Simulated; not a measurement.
# AlGaH (quartet): one geometry, many settings at scale of all distances = 1.326

Aim: run AlGaH (quartet) at one geometry under a spread of methods and options, and see what each costs and gives.

Computed with an electronic-structure code, Gaussian basis. Level: the settings change from run to run.

12 further runs of the same task are left out: 8 that didn't finish, 4 set aside as unsound or not needed.

### Step 1. What is computed

The geometry derives from a PBE0/def2-TZVP stationary point (not a proven minimum). All distances are scaled together. No spin-orbit coupling is included. The filled d shell of Ga may be among the frozen orbitals whatever the setting's name suggests; the logs give the count.

3 atoms, charge 0, spin multiplicity 4.

Atoms are counted from 1 here; the program's logs count them from 0.

No contacts short enough for the rule that draws bonds.

### Step 2. HF/cc-pVDZ

Input file in.yaml:

```yaml
crystal:
  periodic: [false, false, false]
  atoms:
    - {symbol: Al, position_ang: [0.000000, 0.000000, 0.336671]}
    - {symbol: Ga, position_ang: [0.000000, 0.000000, -2.770942]}
    - {symbol: H, position_ang: [0.000000, 0.000000, 2.434271]}
basis:
  gaussian: {orbitals: cc-pVDZ}
magnetization: {spin_polarized: true, initial_magnetization: 3}
hamiltonian: {xc: hf}
output: {forces: true, orbitals: {seedname: orbitals}}
```

Command:

```bash
$ dft run in.yaml --threads 1 --pin off --events-out ev --progress --plain --max-ram 2393MiB
```

Output:

```text
Functional definition: HF
  name "HF"
  cite "Fock, Z. Phys. 61, 126 (1930) doi:10.1007/BF01340294"
  parent pbe
  exchange = exact_x
  correlation = 0
548 factors; integrals over basis functions are off by at most 1.2e-3 eV
mean field evaluation 1: about -58927.7709 eV, gradient 4.8e0 eV
mean field evaluation 2: about -58927.7787 eV, gradient 4.8e0 eV
mean field evaluation 4: about -58928.4420 eV, gradient 1.3e0 eV
mean field evaluation 8: about -58928.5000 eV, gradient 8.1e-3 eV
mean field evaluation 16: about -58928.5000 eV, gradient 5.2e-3 eV
mean field evaluation 32: about -58926.7740 eV, gradient 6.0e0 eV
mean field evaluation 64: about -58928.5642 eV, gradient 4.9e-1 eV
mean field evaluation 96: about -58928.4998 eV, gradient 4.6e-2 eV
mean field evaluation 128: about -58928.0387 eV, gradient 2.2e-1 eV
mean field evaluation 160: about -58928.1679 eV, gradient 4.3e-1 eV
mean field evaluation 192: about -58928.5000 eV, gradient 1.7e-3 eV
mean field evaluation 224: about -58928.6249 eV, gradient 1.9e-5 eV
mean field -58928.62491324 eV, -2165.5870223050 hartree, gradient 1.9e-5 eV, S^2 3.861216; 7 other end points of the search recorded, 0 dependent functions left out
the calculation of the forces begins
reference -58928.62491324 eV, -2165.5870223050 hartree; 24, 21 occupied and 26, 29 virtual orbitals, 548 factors
Total energy: -58928.62491324 eV, -2165.5870223050 hartree
Atom 0 at     0.000000     0.000000     0.336671 Å, force     0.000000     0.000000     0.959832 eV/Å
Atom 1 at     0.000000     0.000000    -2.770942 Å, force    -0.000000    -0.000000     0.637333 eV/Å
Atom 2 at     0.000000     0.000000     2.434271 Å, force    -0.000000    -0.000000    -1.597165 eV/Å
Dipole moment:    -0.000000     0.000000    -0.263912 e Å
```

It took 3.5 s on 1 thread of Arm Neoverse V2, shared host.

From the report: ⟨S²⟩ of the determinant 3.861 (pure quartet: 3.75).

### Step 3. CCSD on UHF/6-31G

in.yaml: that of step 2 with these lines changed.

```diff
@@ -7,5 +7,6 @@
 basis:
-  gaussian: {orbitals: cc-pVDZ}
+  gaussian: {orbitals: 6-31G}
 magnetization: {spin_polarized: true, initial_magnetization: 3}
-hamiltonian: {xc: hf}
-output: {forces: true, orbitals: {seedname: orbitals}}
+hamiltonian: {pseudopotentials: {relativity: scalar}}
+correlation: {method: ccsd, electrons: outside_noble_gas}
+scf: {omitted_lower_state_checks: [cluster_reference]}
```

The command is unchanged.

Output, cut to the lines that bear on the results:

```text
Functional definition: HF
  name "HF"
  cite "Fock, Z. Phys. 61, 126 (1930) doi:10.1007/BF01340294"
  parent pbe
[...]
424 factors; integrals over basis functions are off by at most 1.5e-4 eV
[...]
mean field -59345.11462781 eV, -2180.8927370085 hartree, gradient 2.5e-6 eV, S^2 3.856226; 20 other end points of the search recorded, 0 dependent functions left out
19 core orbitals not correlated: weight in the atoms' cores, before any rotation towards them, 1.000 or more for the frozen orbitals, at most 0.000 for the correlated occupied ones
reference -59345.11462781 eV, -2180.8927370085 hartree; 5, 2 occupied and 20, 23 virtual orbitals, 424 factors
second order -1.16147300 eV of doubles, -0.00000000 eV of singles
cycle   1  -1.57122995 eV  change   -4.1e-1 eV  update   9.4e-2
[...]
cycle  17  -2.17807868 eV  change   -3.6e-6 eV  update   3.9e-6
WARN: the results are in doubt because among natural orbitals full CI differs from the method by -0.101 eV
Total energy: -59347.29270649 eV, -2180.9727799238 hartree
Relativity: scalar
In doubt: among natural orbitals full CI differs from the method by -0.101 eV
Checks for a lower state left out: cluster_reference
```

Wall time 3.1 s (1 thread of Arm Neoverse V2, shared host).

From the report: ⟨S²⟩ of the determinant 3.856 (pure quartet: 3.75); correlation -2.1781 eV; T1 0.115; largest double amplitude 0.26. Mind the lines of doubt at the end of the log.

### Step 4. HF/6-31G*

Input file in.yaml:

```yaml
crystal:
  periodic: [false, false, false]
  atoms:
    - {symbol: Al, position_ang: [0.000000, 0.000000, 0.336671]}
    - {symbol: Ga, position_ang: [0.000000, 0.000000, -2.770942]}
    - {symbol: H, position_ang: [0.000000, 0.000000, 2.434271]}
basis:
  gaussian: {orbitals: "6-31G*"}
magnetization: {spin_polarized: false, initial_magnetization: 3}
hamiltonian: {xc: hf}
scf: {lower_state_search: off}
output: {orbitals: {seedname: orbitals}}
```

Same command.

Output, cut to the lines that bear on the results:

```text
Functional definition: HF
  name "HF"
  cite "Fock, Z. Phys. 61, 126 (1930) doi:10.1007/BF01340294"
  parent pbe
[...]
508 factors; integrals over basis functions are off by at most 6.5e-4 eV
[...]
mean field -58921.07120118 eV, -2165.3094285070 hartree, gradient 2.9e-6 eV, S^2 3.750000; 0 other end points of the search recorded, 0 dependent functions left out
reference -58921.07120118 eV, -2165.3094285070 hartree; 24, 21 occupied and 32, 35 virtual orbitals, 508 factors
Total energy: -58921.07120118 eV, -2165.3094285070 hartree
Checks for a lower state left out: stability, starts, cluster_reference, orbital_swaps, neighbouring_geometries, increment
```

It took 0.63 s on 1 thread of Arm Neoverse V2, shared host.

### Step 5. NEVPT2(3,4)/STO-3G

Input file in.yaml:

```yaml
crystal:
  periodic: [false, false, false]
  atoms:
    - {symbol: Al, position_ang: [0.000000, 0.000000, 0.336671]}
    - {symbol: Ga, position_ang: [0.000000, 0.000000, -2.770942]}
    - {symbol: H, position_ang: [0.000000, 0.000000, 2.434271]}
basis:
  gaussian: {orbitals: STO-3G}
magnetization: {spin_polarized: false, initial_magnetization: 3}
correlation: {method: sc_nevpt2, electrons: outside_noble_gas, active_space: {window: {electrons: 3, orbitals: 4}, states: [{multiplicity: 4, weights: [0.5, 1, 1, 1]}], root: 1}}
output: {forces: true}
```

Launched as before.

Output, cut to the lines that bear on the results:

```text
Functional definition: HF
  name "HF"
  cite "Fock, Z. Phys. 61, 126 (1930) doi:10.1007/BF01340294"
  parent pbe
[...]
358 factors; integrals over basis functions are off by at most 3.5e-8 eV
[...]
mean field -58244.34489156 eV, -2140.4401953297 hartree, gradient 1.1e-6 eV, S^2 3.750000; 16 other end points of the search recorded, 0 dependent functions left out
reference -58244.34489156 eV, -2140.4401953297 hartree; 24, 21 occupied and 4, 7 virtual orbitals, 358 factors
state -58242.53764555 eV, -2140.3737802640 hartree
state -58241.95856322 eV, -2140.3524993811 hartree
state -58241.95856322 eV, -2140.3524993811 hartree
state -58229.34684489 eV, -2139.8890272807 hartree
state -58242.53764555 eV, -2140.3737802640 hartree; corrected -58244.69249943 eV, -2140.4529696836 hartree
state -58241.95856322 eV, -2140.3524993811 hartree; corrected -58243.59208533 eV, -2140.4125302114 hartree
state -58241.95856322 eV, -2140.3524993811 hartree; corrected -58243.59208533 eV, -2140.4125302114 hartree
state -58229.34684489 eV, -2139.8890272807 hartree; corrected -58226.43105403 eV, -2139.7818739432 hartree
[...]
WARN: the results are in doubt because a perturber lies 1.813 eV below the state at -58229.34684489 eV, -2139.8890272807 hartree; its orbitals belong in the active space
WARN: the results are in doubt because second-order terms overshoot by 1.9e-1 eV; their orbitals belong in the active space
Total energy: -58243.59208533 eV, -2140.4125302114 hartree
Atom 0 at     0.000000     0.000000     0.336671 Å, force    -0.000000     0.000000     3.558235 eV/Å
Atom 1 at     0.000000     0.000000    -2.770942 Å, force     0.000000     0.000000    -0.104331 eV/Å
Atom 2 at     0.000000     0.000000     2.434271 Å, force     0.000000    -0.000000    -3.453904 eV/Å
Dipole moment:     0.000000    -0.000000     0.251988 e Å
In doubt: a perturber lies 1.813 eV below the state at -58229.34684489 eV, -2139.8890272807 hartree; its orbitals belong in the active space
In doubt: second-order terms overshoot by 1.9e-1 eV; their orbitals belong in the active space
```

Run time: 2 s. Hardware: 1 thread of Arm Neoverse V2, shared host.

Mind the lines of doubt at the end of the log.

### Step 6. NEVPT4(SD)(3,8)/6-31G

Input file in.yaml:

```yaml
crystal:
  periodic: [false, false, false]
  atoms:
    - {symbol: Al, position_ang: [0.000000, 0.000000, 0.336671]}
    - {symbol: Ga, position_ang: [0.000000, 0.000000, -2.770942]}
    - {symbol: H, position_ang: [0.000000, 0.000000, 2.434271]}
basis:
  gaussian: {orbitals: 6-31G}
magnetization: {spin_polarized: false, initial_magnetization: 3}
correlation: {method: fic_nevpt4_sd, electrons: outside_noble_gas, active_space: {window: {electrons: 3, orbitals: 8}}}
scf: {lower_state_search: full}
```

The command is unchanged.

Output, cut to the lines that bear on the results:

```text
Functional definition: HF
  name "HF"
  cite "Fock, Z. Phys. 61, 126 (1930) doi:10.1007/BF01340294"
  parent pbe
[...]
420 factors; integrals over basis functions are off by at most 3.6e-4 eV
[...]
mean field -58919.59668382 eV, -2165.2552409935 hartree, gradient 2.6e-6 eV, S^2 3.750000; 25 other end points of the search recorded, 0 dependent functions left out
reference -58919.59668382 eV, -2165.2552409935 hartree; 24, 21 occupied and 20, 23 virtual orbitals, 420 factors
state -58920.02154941 eV, -2165.2708545158 hartree
state -58920.02154941 eV, -2165.2708545158 hartree; corrected -58921.99371152 eV, -2165.3433301365 hartree
Total energy: -58921.99371152 eV, -2165.3433301365 hartree
```

Run time: 14 s. Hardware: 1 thread of Arm Neoverse V2, shared host.

From the report: 31 determinants; active occupations 0.99, 0.91, 0.91, 0.09, 0.09, 0.01, 0.00, 0.00.

### Step 7. BCCD on UHF/def2-SVP

Input file in.yaml:

```yaml
crystal:
  periodic: [false, false, false]
  atoms:
    - {symbol: Al, position_ang: [0.000000, 0.000000, 0.336671]}
    - {symbol: Ga, position_ang: [0.000000, 0.000000, -2.770942]}
    - {symbol: H, position_ang: [0.000000, 0.000000, 2.434271]}
basis:
  gaussian: {orbitals: def2-SVP}
magnetization: {spin_polarized: true, initial_magnetization: 3}
correlation: {method: bccd, electrons: outside_noble_gas}
```

Launched as before.

Output, cut to the lines that bear on the results:

```text
Functional definition: HF
  name "HF"
  cite "Fock, Z. Phys. 61, 126 (1930) doi:10.1007/BF01340294"
  parent pbe
[...]
528 factors; integrals over basis functions are off by at most 1.6e-3 eV
[...]
mean field -58920.41684219 eV, -2165.2853812574 hartree, gradient 9.1e-6 eV, S^2 3.861804; 28 other end points of the search recorded, 0 dependent functions left out
determinant -58920.41684219 eV, -2165.2853812574 hartree, with singles and doubles -58923.33639776 eV, -2165.3926729457 hartree
determinant -58920.25748500 eV, -2165.2795249889 hartree, with singles and doubles -58923.36724664 eV, -2165.3938066210 hartree
determinant -58919.89491796 eV, -2165.2662008960 hartree, with singles and doubles -58922.68423691 eV, -2165.3687064765 hartree
determinant -58919.85681128 eV, -2165.2648005013 hartree, with singles and doubles -58922.51175693 eV, -2165.3623679542 hartree
[...]
determinant -58917.31688147 eV, -2165.1714598025 hartree, with singles and doubles -58920.47447404 eV, -2165.2874991888 hartree
determinant -58920.41684219 eV, -2165.2853812574 hartree, with singles and doubles -58923.34621901 eV, -2165.3930338702 hartree
determinant -58920.25748500 eV, -2165.2795249889 hartree, with singles and doubles -58923.36942438 eV, -2165.3938866515 hartree
19 core orbitals not correlated: weight in the atoms' cores, before any rotation towards them, 1.000 or more for the frozen orbitals, at most 0.000 for the correlated occupied ones
reference -58920.25748500 eV, -2165.2795249889 hartree; 5, 2 occupied and 31, 34 virtual orbitals, 528 factors
second order -2.17824248 eV of doubles, -0.00000000 eV of singles
cycle   1  -3.10365601 eV  change    8.3e-3 eV  update   1.7e-2
[...]
cycle  13  -3.09003551 eV  change    1.1e-6 eV  update   1.9e-6
WARN: the results are in doubt because among natural orbitals full CI differs from the method by -0.094 eV
Total energy: -58923.34752051 eV, -2165.3930816993 hartree
In doubt: among natural orbitals full CI differs from the method by -0.094 eV
```

Run time: 20 s. Hardware: 1 thread of Arm Neoverse V2, shared host.

From the report: ⟨S²⟩ of the determinant 3.850 (pure quartet: 3.75); correlation -3.0900 eV; largest double amplitude 0.19. The program marks this result as in doubt; its last lines say why.

### Step 8. All runs side by side

Where basis and cores are those of an earlier FCI/6-31G run (-58922.2375 eV), and the state is the same kind, the miss against it is given. † marks a result that the program doubts.

| level | correlated | functions | energy (eV) | from FCI (meV) | time |
| --- | --- | --- | --- | --- | --- |
| HF/cc-pVDZ |  | 50 | -58928.6249 |  | 3.5 s |
| CCSD on UHF/6-31G (relativity set) † | outside noble gas | 44 | -59347.2927 |  | 3.1 s |
| HF/6-31G* |  | 56 | -58921.0712 |  | 0.63 s |
| NEVPT2(3,4)/STO-3G (excited root 1 of an average) † | outside noble gas | 28 | -58243.5921 |  | 2 s |
| NEVPT4(SD)(3,8)/6-31G | outside noble gas | 44 | -58921.9937 | 243.8 | 14 s |
| BCCD on UHF/def2-SVP † | outside noble gas | 55 | -58923.3475 |  | 20 s |

### Step 9. What came out

| quantity | value |
| --- | --- |
| runs | 6 |
| quickest | HF/6-31G*, 0.63 s |
| slowest | BCCD on UHF/def2-SVP †, 20 s |

In words: Total energies in different bases, with other cores or another treatment of relativity can't be set against each other. BCCD on UHF/def2-SVP † took 31 times as long as HF/6-31G*; the jobs differ in more than the method.
